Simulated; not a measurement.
**TiH₂O (singlet): HSE06, B2PLYP, RKS PBE0, RPA-PBE over vertical spin and charge gaps and displaced geometries, def2-SVP**

Aim: run TiH₂O (singlet) with these functionals over vertical spin and charge gaps and displaced geometries, and hold them against the top wave-function level at the same points.

Method: def2-SVP, all electrons in the functionals, frozen cores in the correlation of double hybrids and RPA; program: unnamed code, Gaussian basis.

To be run: HSE06, B2PLYP, RKS PBE0, RPA-PBE, at charge 0, singlet; charge 0, triplet; charge 1, doublet; displaced geometry v1; displaced geometry v2 (not every functional at every point).

19 further runs of the same task are left out: 3 for a known fault of the program, 6 that didn't finish, 10 set aside as unsound or not needed.

## 1. The geometry

The geometry is a PBE0/def2-TZVP stationary point (not a proven minimum).

4 atoms, charge 0, spin multiplicity 1.

Atoms are counted from 1 here; the program's logs count them from 0.

Bond lengths: Ti1–O2 2.044 Å, O2–H3 0.981 Å, O2–H4 0.981 Å. Angles: Ti1–O2–H3 103.2°, Ti1–O2–H4 103.2°, H3–O2–H4 106.9°.

No dispersion term is added. HSE06 is the plane-wave form.

The geometry shown and the zero of energy belong to the point charge 0, singlet. The yardstick, UCCSD(T), and other wave-function levels (R restricted, U unrestricted, valence and pair active spaces) come from earlier runs.

## 2. HSE06, charge 0, singlet

File in.yaml:

```yaml
crystal:
  periodic: [false, false, false]
  atoms:
    - {symbol: Ti, position_ang: [0.016738, 0.000000, 0.565894]}
    - {symbol: O, position_ang: [-0.103234, 0.000000, -1.474968]}
    - {symbol: H, position_ang: [0.421905, 0.787859, -1.730774]}
    - {symbol: H, position_ang: [0.421904, -0.787859, -1.730774]}
basis:
  gaussian: {orbitals: def2-SVP}
magnetization: {spin_polarized: true, initial_magnetization: 0}
hamiltonian: {xc: {name: HSE06}}
```

Launch:

```console
$ dft run in.yaml --threads 1 --pin off --events-out ev --progress --plain --max-ram 2393MiB
```

The log of the run:

```text
Functional definition: HSE06
  name "HSE06"
  cite "Heyd, Scuseria & Ernzerhof, J. Chem. Phys. 118, 8207 (2003) doi:10.1063/1.1564060"
  cite "Krukau, Vydrov, Izmaylov & Scuseria, J. Chem. Phys. 125, 224106 (2006) doi:10.1063/1.2404663"
  cite "Heyd & Scuseria, J. Chem. Phys. 120, 7274 (2004) doi:10.1063/1.1668634"
  cite "Ernzerhof & Perdew, J. Chem. Phys. 109, 3313 (1998) doi:10.1063/1.476928"
  cite "Perdew, Burke & Ernzerhof, Phys. Rev. Lett. 77, 3865 (1996) doi:10.1103/PhysRevLett.77.3865"
  parent pbe
  parameter a = 0.25
  parameter omega = 0.11/bohr
  # The whole range is PBE's own exchange, as in plane waves. The composition of these papers is wPBEh.
  exchange = pbe_x - a*pbe_x_sr(omega) + a*exact_x_sr(omega)
  correlation = pbe_c
582 factors; integrals over basis functions are off by at most 8.5e-4 eV
54 factors; integrals over basis functions are off by at most 2.5e-6 eV
mean field evaluation 1: about -25170.4149 eV, gradient 3.5e1 eV
mean field evaluation 2: about -25141.2174 eV, gradient 5.6e1 eV
mean field evaluation 4: about -25176.4566 eV, gradient 1.1e1 eV
mean field evaluation 8: about -25177.5448 eV, gradient 1.3e0 eV
mean field evaluation 16: about -25177.6342 eV, gradient 1.1e0 eV
mean field evaluation 32: about -25178.9043 eV, gradient 6.6e-1 eV
mean field evaluation 64: about -25178.9381 eV, gradient 9.0e-6 eV
mean field evaluation 96: about -25178.9380 eV, gradient 1.2e-1 eV
mean field evaluation 128: about -25178.9340 eV, gradient 1.5e-1 eV
mean field evaluation 160: about -25178.9009 eV, gradient 1.4e-1 eV
mean field -25178.93813905 eV, -925.3089097128 hartree, gradient 5.2e-6 eV, S^2 1.019228; 8 other end points of the search recorded, 0 dependent functions left out
reference -25178.93818153 eV, -925.3089112740 hartree; 16, 16 occupied and 39, 39 virtual orbitals, 582 factors
Total energy: -25178.93818153 eV, -925.3089112740 hartree
```

It took 19 s on 1 thread of Intel Xeon 6975P-C, shared host.

From the report: ⟨S²⟩ of the determinant 1.019 (pure singlet: 0.00). The determinant is far from a pure spin state, so its energy mixes those of several spin states (harmless only where they are near-degenerate, as at dissociation).

## 3. HSE06, charge 1, doublet

Edit in.yaml of step 2 so:

```diff
@@ -9,3 +9,4 @@
   gaussian: {orbitals: def2-SVP}
-magnetization: {spin_polarized: true, initial_magnetization: 0}
+total_charge: 1
+magnetization: {spin_polarized: true, initial_magnetization: 1}
 hamiltonian: {xc: {name: HSE06}}
```

Launched as before.

The log of the run, cut to the lines that bear on the results:

```text
Functional definition: HSE06
  name "HSE06"
  cite "Heyd, Scuseria & Ernzerhof, J. Chem. Phys. 118, 8207 (2003) doi:10.1063/1.1564060"
  cite "Krukau, Vydrov, Izmaylov & Scuseria, J. Chem. Phys. 125, 224106 (2006) doi:10.1063/1.2404663"
  cite "Heyd & Scuseria, J. Chem. Phys. 120, 7274 (2004) doi:10.1063/1.1668634"
  cite "Ernzerhof & Perdew, J. Chem. Phys. 109, 3313 (1998) doi:10.1063/1.476928"
  cite "Perdew, Burke & Ernzerhof, Phys. Rev. Lett. 77, 3865 (1996) doi:10.1103/PhysRevLett.77.3865"
  parent pbe
[...]
  # The whole range is PBE's own exchange, as in plane waves. The composition of these papers is wPBEh.
[...]
582 factors; integrals over basis functions are off by at most 8.5e-4 eV
54 factors; integrals over basis functions are off by at most 2.5e-6 eV
[...]
mean field -25173.45296162 eV, -925.1073331604 hartree, gradient 6.6e-6 eV, S^2 1.748630; 11 other end points of the search recorded, 0 dependent functions left out
reference -25173.45301607 eV, -925.1073351612 hartree; 16, 15 occupied and 39, 40 virtual orbitals, 582 factors
Total energy: -25173.45301607 eV, -925.1073351612 hartree
```

Wall time 32 s (1 thread of Intel Xeon 6975P-C, shared host).

From the report: ⟨S²⟩ of the determinant 1.749 (pure doublet: 0.75). The determinant is far from a pure spin state, so its energy mixes those of several spin states (harmless only where they are near-degenerate, as at dissociation).

From charge 0, singlet: +5.485 eV.

## 4. B2PLYP, charge 0, singlet

Edit in.yaml of step 3 so:

```diff
@@ -9,4 +9,4 @@
   gaussian: {orbitals: def2-SVP}
-total_charge: 1
-magnetization: {spin_polarized: true, initial_magnetization: 1}
-hamiltonian: {xc: {name: HSE06}}
+magnetization: {spin_polarized: true, initial_magnetization: 0}
+hamiltonian: {xc: {name: B2PLYP}}
+correlation: {electrons: outside_noble_gas}
```

The command is unchanged.

The log of the run, cut to the lines that bear on the results:

```text
Functional definition: B2PLYP
  name "B2PLYP"
  cite "Grimme, J. Chem. Phys. 124, 034108 (2006) doi:10.1063/1.2148954"
  cite "Becke, Phys. Rev. A 38, 3098 (1988) doi:10.1103/PhysRevA.38.3098"
  cite "Lee, Yang & Parr, Phys. Rev. B 37, 785 (1988) doi:10.1103/PhysRevB.37.785"
[...]
582 factors; integrals over basis functions are off by at most 8.5e-4 eV
[...]
mean field -25176.00622569 eV, -925.2011638843 hartree, gradient 1.3e-6 eV, S^2 1.004020; 9 other end points of the search recorded, 0 dependent functions left out
10 core orbitals not correlated: weight in the atoms' cores, before any rotation towards them, 0.997 or more for the frozen orbitals, at most 0.005 for the correlated occupied ones
reference -25176.00635098 eV, -925.2011684886 hartree; 6, 6 occupied and 39, 39 virtual orbitals, 582 factors
second order -8.29105238 eV of doubles, -0.00000000 eV of singles
Total energy: -25178.24493513 eV, -925.2834349385 hartree
```

It took 34 s on 1 thread of Intel Xeon 6975P-C, shared host.

From the report: ⟨S²⟩ of the determinant 1.004 (pure singlet: 0.00). The determinant is far from a pure spin state, so its energy mixes those of several spin states (harmless only where they are near-degenerate, as at dissociation).

## 5. B2PLYP, charge 0, triplet

Edit in.yaml of step 4 so:

```diff
@@ -9,3 +9,3 @@
   gaussian: {orbitals: def2-SVP}
-magnetization: {spin_polarized: true, initial_magnetization: 0}
+magnetization: {spin_polarized: true, initial_magnetization: 2}
 hamiltonian: {xc: {name: B2PLYP}}
```

Same command.

The log of the run, cut to the lines that bear on the results:

```text
Functional definition: B2PLYP
  name "B2PLYP"
  cite "Grimme, J. Chem. Phys. 124, 034108 (2006) doi:10.1063/1.2148954"
  cite "Becke, Phys. Rev. A 38, 3098 (1988) doi:10.1103/PhysRevA.38.3098"
  cite "Lee, Yang & Parr, Phys. Rev. B 37, 785 (1988) doi:10.1103/PhysRevB.37.785"
[...]
582 factors; integrals over basis functions are off by at most 8.5e-4 eV
[...]
mean field -25176.59645967 eV, -925.2228545829 hartree, gradient 1.9e-6 eV, S^2 2.016512; 9 other end points of the search recorded, 0 dependent functions left out
10 core orbitals not correlated: weight in the atoms' cores, before any rotation towards them, 0.991 or more for the frozen orbitals, at most 0.008 for the correlated occupied ones
reference -25176.59658469 eV, -925.2228591771 hartree; 7, 5 occupied and 38, 40 virtual orbitals, 582 factors
second order -8.16179048 eV of doubles, -0.00000000 eV of singles
Total energy: -25178.80026812 eV, -925.3038430494 hartree
```

It took 20 s on 1 thread of Intel Xeon 6975P-C, shared host.

From the report: ⟨S²⟩ of the determinant 2.017 (pure triplet: 2.00).

From charge 0, singlet: -0.555 eV.

## 6. B2PLYP, charge 1, doublet

Edit in.yaml of step 5 so:

```diff
@@ -9,3 +9,4 @@
   gaussian: {orbitals: def2-SVP}
-magnetization: {spin_polarized: true, initial_magnetization: 2}
+total_charge: 1
+magnetization: {spin_polarized: true, initial_magnetization: 1}
 hamiltonian: {xc: {name: B2PLYP}}
```

Same command.

The log of the run, cut to the lines that bear on the results:

```text
Functional definition: B2PLYP
  name "B2PLYP"
  cite "Grimme, J. Chem. Phys. 124, 034108 (2006) doi:10.1063/1.2148954"
  cite "Becke, Phys. Rev. A 38, 3098 (1988) doi:10.1103/PhysRevA.38.3098"
  cite "Lee, Yang & Parr, Phys. Rev. B 37, 785 (1988) doi:10.1103/PhysRevB.37.785"
[...]
582 factors; integrals over basis functions are off by at most 8.5e-4 eV
[...]
mean field -25170.92139014 eV, -925.0142996242 hartree, gradient 4.1e-9 eV, S^2 1.750230; 11 other end points of the search recorded, 0 dependent functions left out
10 core orbitals not correlated: weight in the atoms' cores, before any rotation towards them, 0.994 or more for the frozen orbitals, at most 0.006 for the correlated occupied ones
reference -25170.92152817 eV, -925.0143046968 hartree; 6, 5 occupied and 39, 40 virtual orbitals, 582 factors
second order -7.38250805 eV of doubles, -0.00000000 eV of singles
Total energy: -25172.91480534 eV, -925.0875562818 hartree
```

It took 27 s on 1 thread of Intel Xeon 6975P-C, shared host.

From the report: ⟨S²⟩ of the determinant 1.750 (pure doublet: 0.75). The determinant is far from a pure spin state, so its energy mixes those of several spin states (harmless only where they are near-degenerate, as at dissociation).

From charge 0, singlet: +5.330 eV.

## 7. B2PLYP, displaced geometry v1

File in.yaml:

```yaml
crystal:
  periodic: [false, false, false]
  atoms:
    - {symbol: Ti, position_ang: [0.017070, 0.003560, 0.569792]}
    - {symbol: O, position_ang: [-0.103735, -0.012582, -1.482224]}
    - {symbol: H, position_ang: [0.469368, 0.834587, -1.780643]}
    - {symbol: H, position_ang: [0.366590, -0.803945, -1.750840]}
basis:
  gaussian: {orbitals: def2-SVP}
magnetization: {spin_polarized: true, initial_magnetization: 0}
hamiltonian: {xc: {name: B2PLYP}}
correlation: {electrons: outside_noble_gas}
```

The command is unchanged.

The log of the run, cut to the lines that bear on the results:

```text
Functional definition: B2PLYP
  name "B2PLYP"
  cite "Grimme, J. Chem. Phys. 124, 034108 (2006) doi:10.1063/1.2148954"
  cite "Becke, Phys. Rev. A 38, 3098 (1988) doi:10.1103/PhysRevA.38.3098"
  cite "Lee, Yang & Parr, Phys. Rev. B 37, 785 (1988) doi:10.1103/PhysRevB.37.785"
[...]
582 factors; integrals over basis functions are off by at most 1.1e-3 eV
[...]
mean field -25175.85416680 eV, -925.1955758231 hartree, gradient 2.6e-6 eV, S^2 1.005732; 7 other end points of the search recorded, 0 dependent functions left out
10 core orbitals not correlated: weight in the atoms' cores, before any rotation towards them, 0.997 or more for the frozen orbitals, at most 0.005 for the correlated occupied ones
reference -25175.85429328 eV, -925.1955804711 hartree; 6, 6 occupied and 39, 39 virtual orbitals, 582 factors
second order -8.38742596 eV of doubles, -0.00000000 eV of singles
Total energy: -25178.11889829 eV, -925.2788031701 hartree
```

Run time: 19 s. Hardware: 1 thread of Intel Xeon 6975P-C, shared host.

From the report: ⟨S²⟩ of the determinant 1.006 (pure singlet: 0.00). The determinant is far from a pure spin state, so its energy mixes those of several spin states (harmless only where they are near-degenerate, as at dissociation).

From charge 0, singlet: +0.126 eV.

## 8. B2PLYP, displaced geometry v2

File in.yaml:

```yaml
crystal:
  periodic: [false, false, false]
  atoms:
    - {symbol: Ti, position_ang: [0.058206, -0.000452, 0.562695]}
    - {symbol: O, position_ang: [-0.226640, 0.007922, -1.466573]}
    - {symbol: H, position_ang: [0.375119, 0.763357, -1.730559]}
    - {symbol: H, position_ang: [0.458227, -0.867631, -1.712345]}
basis:
  gaussian: {orbitals: def2-SVP}
magnetization: {spin_polarized: true, initial_magnetization: 0}
hamiltonian: {xc: {name: B2PLYP}}
correlation: {electrons: outside_noble_gas}
```

Same command.

The log of the run, cut to the lines that bear on the results:

```text
Functional definition: B2PLYP
  name "B2PLYP"
  cite "Grimme, J. Chem. Phys. 124, 034108 (2006) doi:10.1063/1.2148954"
  cite "Becke, Phys. Rev. A 38, 3098 (1988) doi:10.1103/PhysRevA.38.3098"
  cite "Lee, Yang & Parr, Phys. Rev. B 37, 785 (1988) doi:10.1103/PhysRevB.37.785"
[...]
582 factors; integrals over basis functions are off by at most 1.2e-3 eV
[...]
mean field -25175.50880058 eV, -925.1828838485 hartree, gradient 1.4e-8 eV, S^2 1.005622; 7 other end points of the search recorded, 0 dependent functions left out
10 core orbitals not correlated: weight in the atoms' cores, before any rotation towards them, 0.998 or more for the frozen orbitals, at most 0.004 for the correlated occupied ones
reference -25175.50892660 eV, -925.1828884798 hartree; 6, 6 occupied and 39, 39 virtual orbitals, 582 factors
second order -8.72510943 eV of doubles, -0.00000000 eV of singles
Total energy: -25177.86470615 eV, -925.2694617813 hartree
```

Wall time 25 s (1 thread of Intel Xeon 6975P-C, shared host).

From the report: ⟨S²⟩ of the determinant 1.006 (pure singlet: 0.00). The determinant is far from a pure spin state, so its energy mixes those of several spin states (harmless only where they are near-degenerate, as at dissociation).

From charge 0, singlet: +0.380 eV.

[end of part 1 of 2]
